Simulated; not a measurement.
# Ba2CuHgO4 (P4/mmm): from the listed cell to zero pressure, part 3 of 3

Where does the pressure of Ba2CuHgO4 (P4/mmm) vanish?

DFT r²SCAN, scalar-relativistic, plane waves, PAW. The steps go on from the part before.

## 4. Next volume, run 3

The input, input.yaml:

```yaml
crystal:
  lattice:
    - [3.8995266078, 0.0, 0.0]
    - [0.0, 3.8995266078, 0.0]
    - [0.0, 0.0, 9.743256144]
  atoms:
    - { symbol: Ba, position: [0.5, 0.5, 0.6943551154] }
    - { symbol: Ba, position: [0.5, 0.5, 0.3056448846] }
    - { symbol: Cu, position: [0.0, 0.0, 0.5], spin: 0.17 }
    - { symbol: Hg, position: [0.0, 0.0, 0.0] }
    - { symbol: O, position: [0.0, 0.0, 0.797353236] }
    - { symbol: O, position: [0.0, 0.0, 0.202646764] }
    - { symbol: O, position: [0.0, 0.5, 0.5] }
    - { symbol: O, position: [0.5, 0.0, 0.5] }
basis:
  ecutwfc: 500
  ecutrho_ratio: 4
kpoints:
  mp_grid: { grid: [8, 8, 4] }
hamiltonian:
  xc: r2scan
scf:
  occupations: { method: gaussian, width: 0.05 }
output:
  forces: true
  stress: true
  eigenvalues: true
  populations: true
magnetization:
  spin_polarized: true
relax:
  f_tol: 0.01
  max_steps: 40
  cell: { stress_tol: 0.1, fix: [volume] }
```

Command:

```sh
$ dft run input.yaml --threads 8 --pin off --max-ram 22528MiB --backend cpu --events-out ev --progress --plain --runs-dir out
```

The program printed:

```text
Warning: RAYON_NUM_THREADS=8 ignored (pool sized by the plan → 8); use --threads N
Engine: dft, x86_64-unknown-linux-gnu
Pseudopotentials: kind: paw
Pseudopotential: Ba, paw, valence charge 10, recommended cutoff 500 eV (meta_gga), Ba.paw
Pseudopotential: Cu, paw, valence charge 19, recommended cutoff 500 eV (meta_gga), Cu.paw
Pseudopotential: Hg, paw, valence charge 20, recommended cutoff 500 eV (meta_gga), Hg.paw
Pseudopotential: O, paw, valence charge 6, recommended cutoff 500 eV (meta_gga), O.paw
Functional definition: r2SCAN
  parameter k0 = 0.174
  parameter k1 = 0.065
  parameter a1 = 4.9479
  exchange = r2scan_x(k0 = k0, k1 = k1, a1 = a1)
  correlation = r2scan_c
Crystal: 8 atoms, lattice volume = 148.159 Å³
Basis set: ecut = 500 eV, 3731 PW (Γ), exchange–correlation on 120×120×288 points (64 copies of the dense FFT grid, shifted against one another)
Bands: 50, of which v1, the nominal top of the filled ones, is band 42 counted from 1 (41 counted from 0)
Symmetry: 16 space group operations
Space group: P4/mmm (ITA 123), of the structure as read, at distance tolerance 5.3e-5 Å
Magnetic group: BNS 123.339 (UNI 999), of the structure as read, at distance tolerance 5.3e-5 Å
k-points: 45 of 256
Non-local potential: Ba, projectors of the file, l = 0: 3, l = 1: 2, l = 2: 2, l = 3: 2
Non-local potential: Cu, projectors of the file, l = 0: 3, l = 1: 2, l = 2: 3, l = 3: 1
Non-local potential: Hg, projectors of the file, l = 0: 3, l = 1: 2, l = 2: 2, l = 3: 1
Non-local potential: O, projectors of the file, l = 0: 2, l = 1: 2, l = 2: 1
PAW form: soft (Blöchl's): semilocal exchange-correlation on the pseudo side does not see the compensation charge
PAW frozen core: Ba, regenerated for the run's functional (the file was generated under x = pbe(κ = 0.804, μ = 0.2195149727645171), c = pbe(β = 0.06672455060314922))
PAW frozen core: Cu, regenerated for the run's functional (the file was generated under x = pbe(κ = 0.804, μ = 0.2195149727645171), c = pbe(β = 0.06672455060314922))
PAW frozen core: Hg, regenerated for the run's functional (the file was generated under x = pbe(κ = 0.804, μ = 0.2195149727645171), c = pbe(β = 0.06672455060314922))
PAW frozen core: O, regenerated for the run's functional (the file was generated under x = pbe(κ = 0.804, μ = 0.2195149727645171), c = pbe(β = 0.06672455060314922))
PAW one-centre angular grid: Ba, 302 points (default); XC on 160 Gauss nodes
PAW one-centre angular grid: Cu, 590 points (default); XC on 160 Gauss nodes
PAW one-centre angular grid: Hg, 590 points (default); XC on 160 Gauss nodes
PAW one-centre angular grid: O, 302 points (default); XC on 160 Gauss nodes
Initial density: superposition of atomic densities (chi_scale 0.1, normalization cell, long waves kept (reshape's long-wave potential 0.60 eV rms))
Starting moments: Σ|m| = 0.17 μB on 1 of 8 sites
Initial wavefunctions: pseudopotential atomic-orbital guess
Functional: x = r2scan, c = r2scan; τ floored in thin density (d = 2e-4 eV/Å³)
SCF iter   1: F=—  HF=-34668.958850 eV  |F-HF|=—  |Δ(HF+E_count)|=         —  Δρ=5.08e-2 (↑5.08e-2 ↓4.60e-2)  dr2=1.33e1  dr2_τ=3.97e-2  dr2_m=1.60e-2  M=0.064 μB ∫|m|=0.094 μB  β_m=0.30  ethr=3.10e-3  ⟨swp⟩=9.6  Hψ=20757  notcnv=0  defer=9
preconditioner: auto → Kerker (q_TF=auto, 2.477 Å⁻¹)  [metal: Δε(μ)=0.025 eV  Ē_g=11.242 eV  σ=0.050 eV  W_gap=0.26  n_scr=38 (ndim 8)  ℏωp=24.2 eV  f_vac=0.024  D(μ)=3.06/eV (n_scr^D=16)]
spin=Collinear: Kerker preconditioning applied to the charge; magnetization (m = ρ↑ − ρ↓) channel mixes plain (no charge-response kernel on spin).
SCF iter   2: F=—  HF=-34667.889166 eV  |F-HF|=—  |Δ(HF+E_count)|=    1.07e0  Δρ=2.20e-2 (↑2.07e-2 ↓2.20e-2)  dr2=3.94e0  dr2_τ=2.09e-2  dr2_m=3.46e-3  M=0.152 μB ∫|m|=0.154 μB  β_m=0.30  ethr=3.10e-3  ⟨swp⟩=3.2  Hψ=9791  notcnv=0  defer=274  κ⁻¹=1.0e0(r=1)
SCF iter   3: F=—  HF=-34667.415952 eV  |F-HF|=—  |Δ(HF+E_count)|=   4.73e-1  Δρ=1.61e-2 (↑1.54e-2 ↓1.61e-2)  dr2=3.05e0  dr2_τ=7.66e-3  dr2_m=1.78e-3  M=0.156 μB ∫|m|=0.160 μB  β_m=0.30  ethr=3.10e-3  ⟨swp⟩=2.8  Hψ=6315  notcnv=0  defer=265  κ⁻¹=5.9e-2(r=2)
SCF iter   4: F=—  HF=-34666.922423 eV  |F-HF|=—  |Δ(HF+E_count)|=   4.94e-1  Δρ=8.03e-3 (↑7.88e-3 ↓8.03e-3)  dr2=1.46e0  dr2_τ=1.88e-3  dr2_m=9.70e-4  M=0.157 μB ∫|m|=0.161 μB  β_m=0.30  ethr=3.10e-3  ⟨swp⟩=3.3  Hψ=5225  notcnv=0  defer=262  κ⁻¹=1.1e-2(r=3)
SCF iter   5: F=—  HF=-34666.455092 eV  |F-HF|=—  |Δ(HF+E_count)|=   4.67e-1  Δρ=1.12e-2 (↑1.12e-2 ↓1.12e-2)  dr2=6.71e-1  dr2_τ=5.19e-3  dr2_m=1.04e-3  M=0.173 μB ∫|m|=0.175 μB  β_m=0.30  ethr=1.76e-3  ⟨swp⟩=4.3  Hψ=9109  notcnv=0  defer=269  κ⁻¹=6.5e-4(r=4)
SCF iter   6: F=—  HF=-34666.483157 eV  |F-HF|=—  |Δ(HF+E_count)|=   2.81e-2  Δρ=8.90e-3 (↑8.90e-3 ↓8.41e-3)  dr2=4.87e-1  dr2_τ=1.80e-3  dr2_m=7.59e-4  M=0.182 μB ∫|m|=0.184 μB  β_m=1.00  ethr=8.08e-4  ⟨swp⟩=1.8  Hψ=4461  notcnv=0  defer=269  κ⁻¹=1.8e-4(r=5)
SCF iter   7: F=—  HF=-34666.453633 eV  |F-HF|=—  |Δ(HF+E_count)|=   2.95e-2  Δρ=2.14e-3 (↑2.12e-3 ↓2.14e-3)  dr2=1.14e-1  dr2_τ=3.26e-4  dr2_m=2.37e-4  M=0.191 μB ∫|m|=0.196 μB  β_m=1.00  ethr=5.87e-4  ⟨swp⟩=4.6  Hψ=8001  notcnv=0  defer=269  κ⁻¹=1.1e-5(r=6)
SCF iter   8: F=—  HF=-34666.463886 eV  |F-HF|=—  |Δ(HF+E_count)|=   1.03e-2  Δρ=1.74e-3 (↑1.74e-3 ↓1.71e-3)  dr2=8.81e-2  dr2_τ=1.23e-4  dr2_m=2.92e-4  M=0.204 μB ∫|m|=0.210 μB  β_m=1.00  ethr=1.37e-4  ⟨swp⟩=2.4  Hψ=5754  notcnv=0  defer=272  κ⁻¹=9.4e-6(r=7)
SCF iter   9: F=—  HF=-34666.464489 eV  |F-HF|=—  |Δ(HF+E_count)|=   6.03e-4  Δρ=1.82e-3 (↑1.14e-3 ↓1.82e-3)  dr2=2.96e-2  dr2_τ=1.02e-4  dr2_m=4.67e-4  M=0.214 μB ∫|m|=0.222 μB  β_m=1.00  ethr=1.06e-4  ⟨swp⟩=3.6  Hψ=7880  notcnv=0  defer=272  κ⁻¹=2.6e-6(r=8)
SCF iter  10: F=—  HF=-34666.461208 eV  |F-HF|=—  |Δ(HF+E_count)|=   3.28e-3  Δρ=2.51e-3 (↑2.51e-3 ↓2.48e-3)  dr2=3.42e-2  dr2_τ=7.33e-5  dr2_m=1.01e-5  M=0.218 μB ∫|m|=0.226 μB  β_m=1.00  ethr=3.56e-5  ⟨swp⟩=2.5  Hψ=7734  notcnv=0  defer=273  κ⁻¹=5.1e-6(r=8)
SCF iter  11: F=—  HF=-34666.461917 eV  |F-HF|=—  |Δ(HF+E_count)|=   7.09e-4  Δρ=2.54e-3 (↑2.54e-3 ↓2.35e-3)  dr2=2.40e-2  dr2_τ=8.85e-5  dr2_m=1.43e-5  M=0.219 μB ∫|m|=0.227 μB  β_m=1.00  ethr=3.56e-5  ⟨swp⟩=3.5  Hψ=6609  notcnv=0  defer=273  κ⁻¹=6.1e-6(r=8)
SCF iter  12: F=—  HF=-34666.455742 eV  |F-HF|=—  |Δ(HF+E_count)|=   6.17e-3  Δρ=1.34e-3 (↑9.53e-4 ↓1.34e-3)  dr2=4.90e-3  dr2_τ=5.04e-5  dr2_m=6.36e-5  M=0.219 μB ∫|m|=0.228 μB  β_m=1.00  ethr=2.89e-5  ⟨swp⟩=2.7  Hψ=6254  notcnv=0  defer=273  κ⁻¹=6.1e-6(r=8)
SCF iter  13: F=—  HF=-34666.457074 eV  |F-HF|=—  |Δ(HF+E_count)|=   1.33e-3  Δρ=1.42e-3 (↑1.24e-3 ↓1.42e-3)  dr2=6.00e-3  dr2_τ=2.18e-5  dr2_m=1.23e-5  M=0.219 μB ∫|m|=0.229 μB  β_m=1.00  ethr=5.91e-6  ⟨swp⟩=2.0  Hψ=6832  notcnv=0  defer=274  κ⁻¹=1.3e-4(r=8)
SCF iter  14: F=—  HF=-34666.456988 eV  |F-HF|=—  |Δ(HF+E_count)|=   8.54e-5  Δρ=2.69e-4 (↑2.69e-4 ↓2.66e-4)  dr2=2.08e-4  dr2_τ=4.38e-6  dr2_m=6.45e-8  M=0.219 μB ∫|m|=0.229 μB  β_m=1.20  ethr=5.91e-6  ⟨swp⟩=2.0  Hψ=5543  notcnv=0  defer=274
Mixer restart at iter 14: flushing history
spin-set hold released at iteration 14 (site moments contracting): the magnetisation degrees of freedom join the quasi-Newton model from the next iteration; the mixer history was flushed
SCF iter  15: F=—  HF=-34666.457265 eV  |F-HF|=—  |Δ(HF+E_count)|=   2.77e-4  Δρ=2.29e-4 (↑1.82e-4 ↓2.29e-4)  dr2=1.43e-4  dr2_τ=7.79e-7  dr2_m=1.17e-6  M=0.219 μB ∫|m|=0.229 μB  β_m=1.20  ethr=2.50e-7  ⟨swp⟩=2.0  Hψ=7881  notcnv=0  defer=274  κ⁻¹=1.0e0(r=1)
SCF iter  16: F=—  HF=-34666.457554 eV  |F-HF|=—  |Δ(HF+E_count)|=   2.88e-4  Δρ=9.49e-5 (↑9.49e-5 ↓9.16e-5)  dr2=5.88e-5  dr2_τ=1.60e-7  dr2_m=5.69e-8  M=0.219 μB ∫|m|=0.229 μB  β_m=1.20  ethr=1.72e-7  ⟨swp⟩=2.0  Hψ=7868  notcnv=0  defer=274  κ⁻¹=1.1e-1(r=2)
SCF iter  17: F=—  HF=-34666.457528 eV  |F-HF|=—  |Δ(HF+E_count)|=   2.58e-5  Δρ=6.13e-5 (↑5.85e-5 ↓6.13e-5)  dr2=1.64e-5  dr2_τ=1.12e-7  dr2_m=6.09e-8  M=0.219 μB ∫|m|=0.229 μB  β_m=1.20  ethr=7.09e-8  ⟨swp⟩=2.0  Hψ=6997  notcnv=0  defer=274  κ⁻¹=6.5e-2(r=3)
SCF iter  18: F=—  HF=-34666.457559 eV  |F-HF|=—  |Δ(HF+E_count)|=   3.12e-5  Δρ=3.76e-5 (↑3.51e-5 ↓3.76e-5)  dr2=7.12e-6  dr2_τ=2.23e-8  dr2_m=8.96e-9  M=0.219 μB ∫|m|=0.229 μB  β_m=1.20  ethr=1.97e-8  ⟨swp⟩=2.0  Hψ=7878  notcnv=0  defer=274  κ⁻¹=7.4e-3(r=4)
SCF iter  19: F=—  HF=-34666.457569 eV  |F-HF|=—  |Δ(HF+E_count)|=   9.48e-6  Δρ=4.06e-5 (↑4.06e-5 ↓3.87e-5)  dr2=6.32e-6  dr2_τ=1.23e-8  dr2_m=8.81e-9  M=0.219 μB ∫|m|=0.229 μB  β_m=1.20  ethr=8.58e-9  ⟨swp⟩=2.0  Hψ=7872  notcnv=0  defer=274  κ⁻¹=2.9e-3(r=5)
SCF iter  20: F=—  HF=-34666.457569 eV  |F-HF|=—  |Δ(HF+E_count)|=   4.69e-7  Δρ=2.29e-5 (↑2.29e-5 ↓2.28e-5)  dr2=2.71e-6  dr2_τ=7.68e-9  dr2_m=9.74e-10  M=0.219 μB ∫|m|=0.229 μB  β_m=1.20  ethr=7.61e-9  ⟨swp⟩=1.0  Hψ=4227  notcnv=0  defer=274  κ⁻¹=1.4e-3(r=6)
SCF iter  21: F=—  HF=-34666.457569 eV  |F-HF|=—  |Δ(HF+E_count)|=   1.26e-7  Δρ=5.16e-6 (↑5.16e-6 ↓3.80e-6)  dr2=2.47e-7  dr2_τ=1.25e-9  dr2_m=2.84e-9  M=0.219 μB ∫|m|=0.229 μB  β_m=1.20  ethr=3.26e-9  ⟨swp⟩=2.5  Hψ=7093  notcnv=0  defer=274  κ⁻¹=1.2e-4(r=7)
SCF iter  22: F=—  HF=-34666.457569 eV  |F-HF|=—  |Δ(HF+E_count)|=   1.99e-7  Δρ=4.99e-6 (↑4.99e-6 ↓3.77e-6)  dr2=1.69e-7  dr2_τ=5.48e-10  dr2_m=1.54e-9  M=0.219 μB ∫|m|=0.229 μB  β_m=1.20  ethr=2.97e-10  ⟨swp⟩=2.0  Hψ=5327  notcnv=0  defer=274  κ⁻¹=1.2e-4(r=8)
SCF iter  23: F=—  HF=-34666.457570 eV  |F-HF|=—  |Δ(HF+E_count)|=   1.45e-7  Δρ=2.78e-6 (↑2.28e-6 ↓2.78e-6)  dr2=6.45e-8  dr2_τ=1.73e-10  dr2_m=6.13e-10  M=0.219 μB ∫|m|=0.229 μB  β_m=1.20  ethr=1.20e-10  ⟨swp⟩=13.0  Hψ=23934  notcnv=0  κ⁻¹=4.2e-5(r=8)
SCF iter  24: F=-34666.457570 eV  HF=-34666.457569 eV  |F-HF|=2.96e-8  |Δ(HF+E_count)|=   4.72e-8  Δρ=1.61e-6 (↑1.61e-6 ↓1.38e-6)  dr2=3.20e-8  dr2_τ=1.09e-10  dr2_m=1.06e-10  M=0.219 μB ∫|m|=0.229 μB  ethr=7.78e-11  ⟨swp⟩=3.4  Hψ=12334  notcnv=0
SCF 1 converged in 24 iterations: F = -34666.457570 eV  dr2 = 3.20e-8
relax step   1: F+E_penalty+E_count = -34666.45756952 eV  Δ(F+E_penalty+E_count) = +0.000e0 eV  max|allowed force component| = 1.482e-1 eV/Å  Δτ_max = 0.0000 Å  P = -0.946 GPa  Ω = 148.159 Å³  fix = [volume]  reactions: volume -0.946 GPa  (24 SCF iters, dr2 threshold 1.00e-7 eV, accepted)
[... 21 lines left out ...]
relax step   2: F+E_penalty+E_count = -34666.42284328 eV  Δ(F+E_penalty+E_count) = +3.473e-2 eV  max|allowed force component| = 6.631e-1 eV/Å  Δτ_max = 0.0621 Å  P = -1.968 GPa  Ω = 148.159 Å³  energy of the carried Pulay correction = +1.614e-17 eV  fix = [volume]  (14 SCF iters, dr2 threshold 8.00e-7 eV, rejected (line search))
[... 19 lines left out ...]
relax step   3: F+E_penalty+E_count = -34666.45931728 eV  Δ(F+E_penalty+E_count) = -1.748e-3 eV  max|allowed force component| = 3.354e-2 eV/Å  Δτ_max = 0.0087 Å  P = -1.193 GPa  Ω = 148.159 Å³  energy of the carried Pulay correction = +1.162e-15 eV  fix = [volume]  reactions: volume -1.193 GPa  (14 SCF iters, accepted)
[... 10 lines left out ...]
relax step   4: F+E_penalty+E_count = -34666.45939471 eV  Δ(F+E_penalty+E_count) = -7.744e-5 eV  max|allowed force component| = 1.359e-3 eV/Å  Δτ_max = 0.0019 Å  P = -1.216 GPa  Ω = 148.159 Å³  energy of the carried Pulay correction = +1.517e-15 eV  fix = [volume]  reactions: volume -1.216 GPa  (6 SCF iters, dr2 threshold 7.03e-8 eV, accepted)
[... 11 lines left out ...]
relax step   5: F+E_penalty+E_count = -34666.45940466 eV  Δ(F+E_penalty+E_count) = -9.949e-6 eV  max|allowed force component| = 1.325e-3 eV/Å  Δτ_max = 0.0000 Å  P = -1.217 GPa  Ω = 148.159 Å³  fix = [volume]  reactions: volume -1.217 GPa  stress off target by 2.87e-2 GPa on what of the cell is left free  SCF on the basis re-selected at this cell (its energy is not comparable with the rows above)  (6 SCF iters)
basis re-selected at this cell: Δ(F+E_penalty+E_count) = -9.949e-6 eV, ΔP = -0.000 GPa vs the last step (what re-selecting the basis moved, of the pressure what is left beyond the Pulay correction that the steps carried, after the strain that the cell walked since its last selection, with what the two solves' SCF thresholds leave and, on support functions, any second-order correction that the steps lacked; it is no measure of the basis error at this ecutwfc). This SCF's stress stands 2.87e-2 GPa from its target on what of the cell is left free (relax.cell.stress_tol is 1.00e-1 GPa) and its largest allowed force component is 1.32e-3 eV/Å (relax.f_tol is 1.00e-2 eV/Å): within both
SCF converged after 6 iterations
Stability not checked: this state was not tested for a lower state beside it, because the mixer in use, unlike msr1, does not test its closes by its own steps (another_mixer; see scf.mixing.algorithm and scf.lower_state_search)
Magnetization: 0.2187 μB (41.6094 up, 41.3906 down)
Absolute magnetization: 0.2277 μB (∫|ρ↑−ρ↓|, with the PAW one-centre terms)
Spin contamination: 0.0014 ħ² per cell (⟨S²⟩ above its minimum at these occupations)
Per-site moments (μB) at R_I (Å): [(-0.000453956510166932, 1.1231608254550651), (-0.00045395651016690486, 1.1231608254550656), (0.15877932871405886, 0.8045832671792356), (-0.0001671908890443329, 0.8171627728172212), (0.0001207153580259437, 0.8171627728172213), (0.00012071535802592791, 0.8171627728172212), (0.026002490661719325, 0.8045832671792356), (0.0260024906617195, 0.8045832671792356)]
Free energy (F): -34666.459405 eV
Harris-Foulkes:  -34666.459405 eV  (|F-HF|=7.28e-12)
Internal energy: -34666.458041 eV  (E = F + TS)
E sigma→0 (E₀):  -34666.458723 eV
Entropy (-TS):   -0.001364 eV (-0.170 meV/atom)
Fermi energy:    9.574530 eV
--- Per-component energies (eV) ---
  E_band       = -1092.694232
  E_kinetic    = 1941.422268
  E_local      = -12394.821674  (includes V_loc(G=0)·N_el)
  E_nonlocal   = 770.500626
  E_hartree    = 5408.379542
  E_xc         = -901.557810
  E_vxc        = -1134.970605  (∫ρ·V_xc dr)
  E_paw        = -22788.282959  (= ΣΔE_a)
  E_vpaw       = -1162.581009  (= ΣTr[D̂ρ^β])
  E_aug_tail   = 0.004647  (compensation charges beyond the density's cutoff)
  E_vtau       = 70.991915  (kinetic-family band-sum trace: ∫τ·v_τ [+ j·A + Jᵃ·Aᵃ] dr)
  E_ewald      = -6701.665713
  E_core_change = -0.436968  (= ΣΔE_core)
  E_smearing   = -0.001364  (= −TS)
  E_closure    = -0.000000  (closes the sum)
  Σ components = -34666.459405   (vs F -34666.459405, Δ=0.00e0)
--- Forces (eV/Å), atoms counted from 1 ---
  atom   1  Ba     0.00000000    -0.00000000    -0.00132457
  atom   2  Ba    -0.00000000     0.00000000     0.00132457
  atom   3  Cu     0.00000000    -0.00000000     0.00000000
  atom   4  Hg     0.00000000     0.00000000     0.00000000
  atom   5  O     -0.00000000     0.00000000    -0.00031929
  atom   6  O      0.00000000    -0.00000000     0.00031929
  atom   7  O     -0.00000000     0.00000000     0.00000000
  atom   8  O     -0.00000000    -0.00000000     0.00000000
  max |Σ_I F_I| component: 8.09e-30 eV/Å
--- Stress (GPa, compression-positive) ---
       -1.202263       0.000000       0.000000
        0.000000      -1.202263       0.000000
        0.000000       0.000000      -1.245251
  P = ⅓ Tr σ = -1.2166 GPa (-12.166 kbar)
--- Band table (eV; the first three rows and the last of 90) ---
  k-point 0 ↑: bands = ["-108.6498", "-106.9275", "-62.9129", "-62.9129", "-62.4153", "-56.5570", "-56.4227", "-56.4227", "-17.8967", "-17.8039", "-9.7983", "-9.6301", "-9.1177", "-8.5372", "-2.5881", "-2.4507", "-2.4507", "-2.3120", "-2.3120", "-2.3016", "0.9856", "1.4215", "1.4215", "1.4650", "1.8020", "3.4474", "5.0953", "5.0953", "5.3142", "6.6668", "6.6671", "6.6768", "6.6768", "6.7559", "6.8992", "6.8992", "7.0909", "7.4138", "7.5590", "7.5590", "7.8990", "7.8990", "10.7712", "12.8544", "13.2044", "13.7665", "13.9889", "14.9683", "15.2996", "15.6909"]
[... 3 lines left out ...]
--- Relaxed structure (4 steps of the walk, 3 accepted, 1 SCFs on fresh bases) ---
  F+E_penalty+E_count = -34666.45940466 eV   max|allowed force component| = 1.325e-3 eV/Å   (the final SCF, on the basis selected at the relaxed cell)
  cell:  # Å, volume = 148.1590 Å³
    - [3.9010097802629606, -7.09653603915235e-35, 2.661221182546733e-35]
    - [-7.09653603915235e-35, 3.9010097802629606, -7.09653603915235e-35]
    - [6.649258293436743e-35, -1.773122107342082e-34, 9.735848737769656]
  atoms:
    - { symbol: Ba, position: [0.49999999999999994, 0.49999999999999994, 0.695134701967866] }
    - { symbol: Ba, position: [0.49999999999999994, 0.49999999999999994, 0.30486529803213397] }
    - { symbol: Cu, position: [-4.293065158006608e-34, 2.922814580306991e-35, 0.5] }
    - { symbol: Hg, position: [8.972461610436206e-34, -3.954963623517709e-36, 1.0022819411641849e-56] }
    - { symbol: O, position: [2.4940447005549434e-34, -4.726663842740669e-36, 0.7965251192030228] }
    - { symbol: O, position: [2.358994579214261e-34, -4.726663842740672e-36, 0.20347488079697718] }
    - { symbol: O, position: [-3.382458899323505e-34, 0.49999999999999994, 0.5] }
    - { symbol: O, position: [0.49999999999999994, 1.9967743172394294e-35, 0.5] }
--- Löwdin populations: 8 sites ---
  site symbol       q [e]    m [muB]
     0     Ba      8.2848    -0.0003
     1     Ba      8.2848    -0.0003
     2     Cu     17.9828     0.1484
     3     Hg     18.9280    -0.0003
     4      O      7.1471     0.0002
     5      O      7.1471     0.0002
     6      O      7.1560     0.0350
     7      O      7.1560     0.0350
  spilling = 0.011003 (of n_electrons = 83.000000)
```

It took 1.8 min on 8 threads of Intel Xeon at 2.70GHz, shared host; peak memory 1.5 GiB.

How the relaxation went:

```tsv
step	energy from step 1 (meV/atom)	largest force component (eV/Å)	pressure (GPa)	volume (Å³/atom)
1	0.0	0.148	-0.95	18.520
2	4.3	0.663	-1.97	18.520
3	-0.2	0.034	-1.19	18.520
4	-0.2	0.001	-1.22	18.520
5	-0.2	0.001	-1.22	18.520
```

Step 1 is the start. Step 2 was tried and not accepted. Step 5 repeats the geometry before it on a plane-wave basis chosen anew for the final cell, which leaves the energy as it was.

In short: volume 18.520 Å³/atom, pressure -1.22 GPa, no gap, moments in the atoms' spheres Cu 0.16 μB.

## 5. Volume adjusted, run 4

The input, input.yaml:

```yaml
crystal:
  lattice:
    - [3.8781931515, 0.0, 0.0]
    - [0.0, 3.8781931515, 0.0]
    - [0.0, 0.0, 9.6789047006]
  atoms:
    - { symbol: Ba, position: [0.5, 0.5, 0.695134702] }
    - { symbol: Ba, position: [0.5, 0.5, 0.304865298] }
    - { symbol: Cu, position: [0.0, 0.0, 0.5], spin: 0.17 }
    - { symbol: Hg, position: [0.0, 0.0, 0.0] }
    - { symbol: O, position: [0.0, 0.0, 0.7965251192] }
    - { symbol: O, position: [0.0, 0.0, 0.2034748808] }
    - { symbol: O, position: [0.0, 0.5, 0.5] }
    - { symbol: O, position: [0.5, 0.0, 0.5] }
basis:
  ecutwfc: 500
  ecutrho_ratio: 4
kpoints:
  mp_grid: { grid: [8, 8, 4] }
hamiltonian:
  xc: r2scan
scf:
  occupations: { method: gaussian, width: 0.05 }
output:
  forces: true
  stress: true
  eigenvalues: true
  populations: true
magnetization:
  spin_polarized: true
relax:
  f_tol: 0.01
  max_steps: 40
  cell: { stress_tol: 0.1, fix: [volume] }
```

Command:

```sh
$ dft run input.yaml --threads 8 --pin off --max-ram 22528MiB --backend cpu --events-out ev --progress --plain --runs-dir out
```

The program printed (excerpt; [...] marks lines left out):

```text
Warning: RAYON_NUM_THREADS=8 ignored (pool sized by the plan → 8); use --threads N
[...]
[... 4 set-up lines as earlier in the session ...]
[...]
    - { symbol: O, position: [-4.772063261518576e-35, 0.5, 0.5] }
    - { symbol: O, position: [0.5, -8.729384014973004e-37, 0.5] }
--- Löwdin populations: 8 sites ---
  site symbol       q [e]    m [muB]
     0     Ba      8.2852    -0.0003
     1     Ba      8.2852    -0.0003
     2     Cu     17.9777     0.1480
     3     Hg     18.9266    -0.0003
     4      O      7.1474     0.0001
     5      O      7.1474     0.0001
     6      O      7.1565     0.0352
     7      O      7.1565     0.0352
  spilling = 0.011054 (of n_electrons = 83.000000)
```

Wall time 1.7 min (8 threads of Intel Xeon at 2.70GHz, shared host); peak memory 1.4 GiB.

Step by step:

```tsv
step	energy from step 1 (meV/atom)	largest force component (eV/Å)	pressure (GPa)	volume (Å³/atom)
1	0.0	0.180	0.34	18.197
2	5.1	0.703	-0.88	18.197
3	-0.3	0.027	0.01	18.197
4	-0.4	0.005	0.00	18.197
5	-0.4	0.005	0.00	18.197
```

Step 1 is the start. Step 2 was tried and not accepted. Step 5 repeats the geometry before it on a plane-wave basis chosen anew for the final cell, which leaves the energy as it was.

In short: volume 18.197 Å³/atom, pressure 0.00 GPa, metallic, moments in the atoms' spheres Cu 0.16 μB.

## 6. The runs together

```tsv
run	functional	volume (Å³/atom)	pressure (GPa)	energy from the first of its functional (meV/atom)	k mesh
1	PBE	18.788	-0.04	0.0	6×6×2
2	r2SCAN	18.788	-2.14	0.0	8×8×4
3	r2SCAN	18.520	-1.22	-2.8	8×8×4
4	r2SCAN	18.197	0.00	-4.1	8×8×4
```

The functional changes along the chain: a cheaper one finds the volume first.

## 7. Results

This closing draws on all 3 parts. Changes of volume or cell count from the first structure of part 1.

```
              quantity                                                                      value
                volume                                                             18.197 Å³/atom
              pressure                                                                   0.00 GPa
     conventional cell  a = 3.881 Å, b = 3.881 Å, c = 9.663 Å, α = 90.00°, β = 90.00°, γ = 90.00°
       gap on the mesh                                                               none (metal)
moments in the spheres                                                                 Cu 0.16 μB
```

**Reading.** The volume went from 19.01 to 18.20 Å³/atom (-4.3 %), where 0.00 GPa is left. Only the order of the starting moments is followed; others weren't tried in this session. Spin–orbit coupling is left out, though the cell holds Hg; in elements this heavy it can shift levels and gaps by tenths of an eV.
